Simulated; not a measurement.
# As: biaxial against axial strain, part 2 of 2

The task, for As: strain the cell in the xy plane and along z independently.

DFT PBE, scalar-relativistic, plane waves, PAW.

## (10) Point p = 0.000, q = -0.050

The input, input.yaml:

```yaml
crystal:
  lattice:
    - [2.7036817444, 0.0, 0.0]
    - [0.0, 2.7036817444, 0.0]
    - [0.0, 0.0, 2.5684976572]
  atoms:
    - { symbol: As, position: [0.5, 0.5, 0.5] }
basis:
  ecutwfc: 420
kpoints:
  mp_grid: { grid: [18, 18, 18] }
hamiltonian:
  xc: pbe
scf:
  occupations: { method: gaussian, width: 0.15 }
output:
  forces: true
  stress: true
  eigenvalues: true
```

On the command line:

```bash
$ dft run input.yaml --threads 1 --pin off --max-ram 1228MiB --backend cpu --events-out ev --progress --plain --runs-dir out
```

Standard output, shortened:

```text
[...]
SCF converged after 6 iterations
Free energy (F): -4855.963330 eV
[...]
E sigma→0 (E₀):  -4855.960958 eV
Entropy (-TS):   -0.004744 eV (-4.744 meV/atom)
Fermi energy:    12.634543 eV
[...]
--- Forces (eV/Å), atoms counted from 1 ---
  atom   1  As     0.00000000     0.00000000     0.00000000
[...]
--- Stress (GPa, compression-positive) ---
        3.954551       0.000000       0.000000
        0.000000       3.954551       0.000000
        0.000000       0.000000      15.975801
  P = ⅓ Tr σ = 7.9616 GPa (79.616 kbar)
--- Band table (eV; the first three rows and the last of 550) ---
  k-point 0: bands = ["-23.5184", "-23.4758", "-23.3716", "-23.3694", "-23.3694", "-2.8860", "16.3235", "16.3235", "18.2475", "20.8167", "21.2747", "24.0763"]
[...]
```

Wall time 3.4 s (1 thread of an x86-64 CPU, shared host); peak memory 0.52 GiB.

## (11) Point p = 0.000, q = 0.050

Edit input.yaml of step 10 so:

```diff
@@ -4,3 +4,3 @@
     - [0.0, 2.7036817444, 0.0]
-    - [0.0, 0.0, 2.5684976572]
+    - [0.0, 0.0, 2.8388658316]
   atoms:
```

On the command line:

```bash
$ dft run input.yaml --threads 1 --pin off --max-ram 1228MiB --backend cpu --events-out ev --progress --plain --runs-dir out
```

Standard output, shortened:

```text
Warning: RAYON_NUM_THREADS=1 ignored (pool sized by the plan → 1); use --threads N
[...]
[... 3 set-up lines as earlier in the session ...]
[...]
Crystal: 1 atoms, lattice volume = 20.752 Å³
Basis set: ecut = 420 eV, 405 PW (Γ), exchange–correlation on 40×40×40 points (8 copies of the dense FFT grid, shifted against one another)
Bands: 12, of which v1, the nominal top of the filled ones, is band 8 counted from 1 (7 counted from 0)
[... 2 set-up lines as earlier in the session ...]
k-points: 550 of 5832
[...]
SCF iter   1: F=—  HF=-4856.007598 eV  |F-HF|=—  |Δ(HF+E_count)|=         —  Δρ=8.32e-4  dr2=1.51e-4  ethr=1.77e-3  ⟨swp⟩=5.1  Hψ=39395  notcnv=0
[...]
SCF iter   6: F=-4856.007592 eV  HF=-4856.007592 eV  |F-HF|=1.45e-10  |Δ(HF+E_count)|=   2.16e-8  Δρ=1.25e-6  dr2=3.41e-10  ethr=4.26e-10  ⟨swp⟩=2.9  Hψ=26264  notcnv=0
[...]
SCF converged after 6 iterations
Free energy (F): -4856.007592 eV
[...]
E sigma→0 (E₀):  -4856.005154 eV
Entropy (-TS):   -0.004876 eV (-4.876 meV/atom)
Fermi energy:    10.902247 eV
[...]
--- Forces (eV/Å), atoms counted from 1 ---
  atom   1  As    -0.00000000     0.00000000     0.00000000
[...]
--- Stress (GPa, compression-positive) ---
        0.850715       0.000000       0.000000
        0.000000       0.850715       0.000000
        0.000000       0.000000      -5.246266
  P = ⅓ Tr σ = -1.1816 GPa (-11.816 kbar)
--- Band table (eV; the first three rows and the last of 550) ---
  k-point 0: bands = ["-25.1195", "-25.0927", "-25.0166", "-25.0166", "-25.0166", "-3.6941", "13.8174", "15.3741", "15.3741", "18.7659", "19.7952", "21.3558"]
[...]
```

Wall time 3.5 s (1 thread of an x86-64 CPU, shared host); peak memory 0.53 GiB.

## (12) p = 0.050, q = -0.050

Edit input.yaml of step 11 so:

```diff
@@ -2,5 +2,5 @@
   lattice:
-    - [2.7036817444, 0.0, 0.0]
-    - [0.0, 2.7036817444, 0.0]
-    - [0.0, 0.0, 2.8388658316]
+    - [2.8388658316, 0.0, 0.0]
+    - [0.0, 2.8388658316, 0.0]
+    - [0.0, 0.0, 2.5684976572]
   atoms:
```

On the command line:

```bash
$ dft run input.yaml --threads 1 --pin off --max-ram 1228MiB --backend cpu --events-out ev --progress --plain --runs-dir out
```

Standard output, shortened:

```text
[...]
SCF converged after 6 iterations
Free energy (F): -4855.943587 eV
[...]
E sigma→0 (E₀):  -4855.940356 eV
Entropy (-TS):   -0.006461 eV (-6.461 meV/atom)
Fermi energy:    10.915612 eV
[...]
--- Forces (eV/Å), atoms counted from 1 ---
  atom   1  As     0.00000000    -0.00000000     0.00000000
[...]
--- Stress (GPa, compression-positive) ---
       -5.899904       0.000000       0.000000
        0.000000      -5.899904       0.000000
        0.000000       0.000000      12.150036
  P = ⅓ Tr σ = 0.1167 GPa (1.167 kbar)
--- Band table (eV; the first three rows and the last of 550) ---
  k-point 0: bands = ["-25.1303", "-25.0619", "-24.9995", "-24.9953", "-24.9953", "-3.7451", "13.7732", "13.7732", "17.2601", "18.7025", "18.8529", "22.6595"]
[...]
```

It took 3.2 s on 1 thread of an x86-64 CPU, shared host; peak memory 0.52 GiB.

## (13) Changed: n_extra_bands 16

Edit input.yaml of step 12 so:

```diff
@@ -15,5 +15,6 @@
   occupations: { method: gaussian, width: 0.15 }
+  n_extra_bands: 16
 output:
   forces: true
+  eigenvalues: true
   stress: true
-  eigenvalues: true
```

On the command line:

```bash
$ dft run input.yaml --threads 1 --pin off --max-ram 1228MiB --backend cpu --events-out ev --progress --plain --runs-dir out
```

Standard output, shortened:

```text
Warning: RAYON_NUM_THREADS=1 ignored (pool sized by the plan → 1); use --threads N
scf.n_extra_bands = 16 over 8 filled bands (N_el = 15.0): the run solves 24 bands
[...]
[... 3 set-up lines as earlier in the session ...]
[...]
Crystal: 1 atoms, lattice volume = 20.700 Å³
Basis set: ecut = 420 eV, 413 PW (Γ), exchange–correlation on 40×40×36 points (8 copies of the dense FFT grid, shifted against one another)
Bands: 24, of which v1, the nominal top of the filled ones, is band 8 counted from 1 (7 counted from 0)
[... 2 set-up lines as earlier in the session ...]
k-points: 550 of 5832
[...]
SCF iter   1: F=—  HF=-4855.943487 eV  |F-HF|=—  |Δ(HF+E_count)|=         —  Δρ=8.22e-4  dr2=9.32e-5  ethr=1.77e-3  ⟨swp⟩=5.0  Hψ=60914  notcnv=0  defer=1921
[...]
SCF iter   6: F=-4855.943587 eV  HF=-4855.943587 eV  |F-HF|=7.65e-9  |Δ(HF+E_count)|=   1.09e-7  Δρ=5.15e-6  dr2=5.87e-9  ethr=6.67e-10  ⟨swp⟩=8.5  Hψ=67082  notcnv=0
[...]
SCF converged after 6 iterations
Free energy (F): -4855.943587 eV
[...]
E sigma→0 (E₀):  -4855.940356 eV
Entropy (-TS):   -0.006461 eV (-6.461 meV/atom)
Fermi energy:    10.915600 eV
[...]
--- Forces (eV/Å), atoms counted from 1 ---
  atom   1  As     0.00000000    -0.00000000     0.00000000
[...]
--- Stress (GPa, compression-positive) ---
       -5.899948       0.000000       0.000000
        0.000000      -5.899948       0.000000
        0.000000       0.000000      12.149996
  P = ⅓ Tr σ = 0.1167 GPa (1.167 kbar)
--- Band table (eV; the first three rows and the last of 550) ---
  k-point 0: bands = ["-25.1303", "-25.0619", "-24.9996", "-24.9954", "-24.9954", "-3.7451", "13.7732", "13.7732", "17.2601", "18.7025", "18.8529", "22.6595", "34.4337", "35.7050", "35.7050", "37.8664", "37.8664", "38.8322", "38.8322", "38.9126", "39.0183", "40.3664", "42.0345", "46.0965"]
[...]
```

Run time: 5.1 s. Hardware: 1 thread of an x86-64 CPU, shared host; peak memory 0.6 GiB.

| run | ending | energy change | pressure (GPa) | gap (eV) | force (eV/Å) | cycles | time |
| --- | --- | --- | --- | --- | --- | --- | --- |
| step 12 | converged | 0 | 0.1 | 0.00 | 0.00 | 6 | 3.2 s |
| variant | converged | 0.0 meV/atom | 0.1 | 0.00 | 0.00 | 6 | 5.1 s |

Energy and cycle count are those of the reference, so the change (band count) left the result and the number of cycles as they were. Cost: 5.1 s against 3.2 s.

## (14) At p = 0.050, q = 0.000

Edit input.yaml of step 12 so:

```diff
@@ -4,3 +4,3 @@
     - [0.0, 2.8388658316, 0.0]
-    - [0.0, 0.0, 2.5684976572]
+    - [0.0, 0.0, 2.7036817444]
   atoms:
```

On the command line:

```bash
$ dft run input.yaml --threads 1 --pin off --max-ram 1228MiB --backend cpu --events-out ev --progress --plain --runs-dir out
```

Standard output, shortened:

```text
[...]
SCF converged after 6 iterations
Free energy (F): -4855.985012 eV
[...]
E sigma→0 (E₀):  -4855.982091 eV
Entropy (-TS):   -0.005842 eV (-5.842 meV/atom)
Fermi energy:    10.106254 eV
[...]
--- Forces (eV/Å), atoms counted from 1 ---
  atom   1  As     0.00000000     0.00000000     0.00000000
[...]
--- Stress (GPa, compression-positive) ---
       -6.733811       0.000000       0.000000
        0.000000      -6.733811       0.000000
        0.000000       0.000000       0.724970
  P = ⅓ Tr σ = -4.2476 GPa (-42.476 kbar)
--- Band table (eV; the first three rows and the last of 550) ---
  k-point 0: bands = ["-25.8559", "-25.8326", "-25.7708", "-25.7677", "-25.7677", "-4.0677", "13.3713", "13.3713", "14.9338", "18.2434", "18.4605", "20.3677"]
[...]
```

Run time: 3.5 s. Hardware: 1 thread of an x86-64 CPU, shared host; peak memory 0.53 GiB.

## (15) Variant: ecutrho_ratio 9, mp_grid.shift [0.5, 0.5, 0.5]

Edit input.yaml of step 14 so:

```diff
@@ -9,4 +9,5 @@
   ecutwfc: 420
+  ecutrho_ratio: 9
 kpoints:
-  mp_grid: { grid: [18, 18, 18] }
+  mp_grid: { grid: [18, 18, 18], shift: [0.5, 0.5, 0.5] }
 hamiltonian:
@@ -17,3 +18,3 @@
   forces: true
+  eigenvalues: true
   stress: true
-  eigenvalues: true
```

On the command line:

```bash
$ dft run input.yaml --threads 1 --pin off --max-ram 1228MiB --backend cpu --events-out ev --progress --plain --runs-dir out
```

Standard output, shortened:

```text
Warning: RAYON_NUM_THREADS=1 ignored (pool sized by the plan → 1); use --threads N
[...]
[... 3 set-up lines as earlier in the session ...]
[...]
Crystal: 1 atoms, lattice volume = 21.789 Å³
Basis set: ecut = 420 eV, 429 PW (Γ), exchange–correlation on 60×60×60 points (8 copies of the dense FFT grid, shifted against one another)
Bands: 12, of which v1, the nominal top of the filled ones, is band 8 counted from 1 (7 counted from 0)
[... 1 set-up line as earlier in the session ...]
Space group: P4/mmm (ITA 123), of the structure as read, at distance tolerance 2.8e-5 Å
k-points: 405 of 5832
[...]
SCF iter   1: F=—  HF=-4855.988271 eV  |F-HF|=—  |Δ(HF+E_count)|=         —  Δρ=8.62e-4  dr2=1.75e-4  ethr=1.77e-3  ⟨swp⟩=5.1  Hψ=29270  notcnv=0
[...]
SCF iter   6: F=-4855.988261 eV  HF=-4855.988261 eV  |F-HF|=5.37e-11  |Δ(HF+E_count)|=  2.14e-10  Δρ=1.28e-6  dr2=3.86e-10  ethr=2.43e-10  ⟨swp⟩=2.9  Hψ=18964  notcnv=0
[...]
SCF converged after 6 iterations
Free energy (F): -4855.988261 eV
[...]
E sigma→0 (E₀):  -4855.985802 eV
Entropy (-TS):   -0.004916 eV (-4.916 meV/atom)
Fermi energy:    10.103690 eV
[...]
--- Forces (eV/Å), atoms counted from 1 ---
  atom   1  As     0.00000000     0.00000000     0.00000000
[...]
--- Stress (GPa, compression-positive) ---
       -6.043056       0.000000       0.000000
        0.000000      -6.043056       0.000000
        0.000000       0.000000      -0.707251
  P = ⅓ Tr σ = -4.2645 GPa (-42.645 kbar)
--- Band table (eV; the first three rows and the last of 405) ---
  k-point 0: bands = ["-25.8575", "-25.8293", "-25.7693", "-25.7693", "-25.7685", "-4.0291", "13.2073", "13.2284", "14.7308", "18.4877", "18.7114", "20.5992"]
[...]
```

It took 2.7 s on 1 thread of an x86-64 CPU, shared host; peak memory 0.52 GiB.

| run | ending | energy change | pressure (GPa) | gap (eV) | force (eV/Å) | cycles | time |
| --- | --- | --- | --- | --- | --- | --- | --- |
| step 14 | converged | 0 | -4.2 | 0.00 | 0.00 | 6 | 3.5 s |
| variant | converged | -3.2 meV/atom | -4.3 | 0.00 | 0.00 | 6 | 2.7 s |

Changing the numerical grids and k-point mesh moves the energy by -3.2 meV/atom. Of the settings changed, the mesh is the one that moves energies this far.

## (16) Results of the scan

Energy above the undisturbed cell in meV/atom; points alike by symmetry are filled in, and a dash was not computed:

| p \ q | -0.050 | -0.025 | 0.000 | 0.025 | 0.050 |
| --- | --- | --- | --- | --- | --- |
| -0.050 | 193.3 | – | 112.8 | – | 104.0 |
| -0.025 | – | – | – | – | – |
| 0.000 | 54.3 | – | 0.0 | – | 10.1 |
| 0.025 | – | – | – | – | – |
| 0.050 | 74.1 | – | 32.7 | – | – |

Pressure in GPa:

```
 p \ q  -0.050  -0.025  0.000  0.025  0.050
-0.050    21.8       –   14.3      –    9.4
-0.025       –       –      –      –      –
 0.000     8.0       –    2.6      –   -1.2
 0.025       –       –      –      –      –
 0.050     0.1       –   -4.2      –      –
```

## (17) Outcome

The summary covers parts 1 to 2.

| quantity | value |
| --- | --- |
| highest point | 193.3 meV/atom at (p, q) = (-0.050, -0.050) |
| lowest point away from the origin | 10.1 meV/atom at (0.000, 0.050) |
| step 5, run with mp_grid.grid [27, 27, 27], occupations.method methfessel_paxton, occupations.width 0.005, lower_state_search off (against step 4) | -7.0 meV/atom; the pressure goes from 21.8 to 21.1 GPa |
| step 7, run with mp_grid.grid [22, 22, 22] (against step 6) | +5.2 meV/atom |
| step 9, run with occupations.method tetrahedron_uncorrected, preconditioner kerker_dos, width left out (against step 8) | +69.7 meV/atom |
| step 13, run with n_extra_bands 16 (against step 12) | 0.0 meV/atom |
| step 15, run with ecutrho_ratio 9, mp_grid.shift [0.5, 0.5, 0.5] (against step 14) | -3.2 meV/atom |

No computed point lies below the origin.
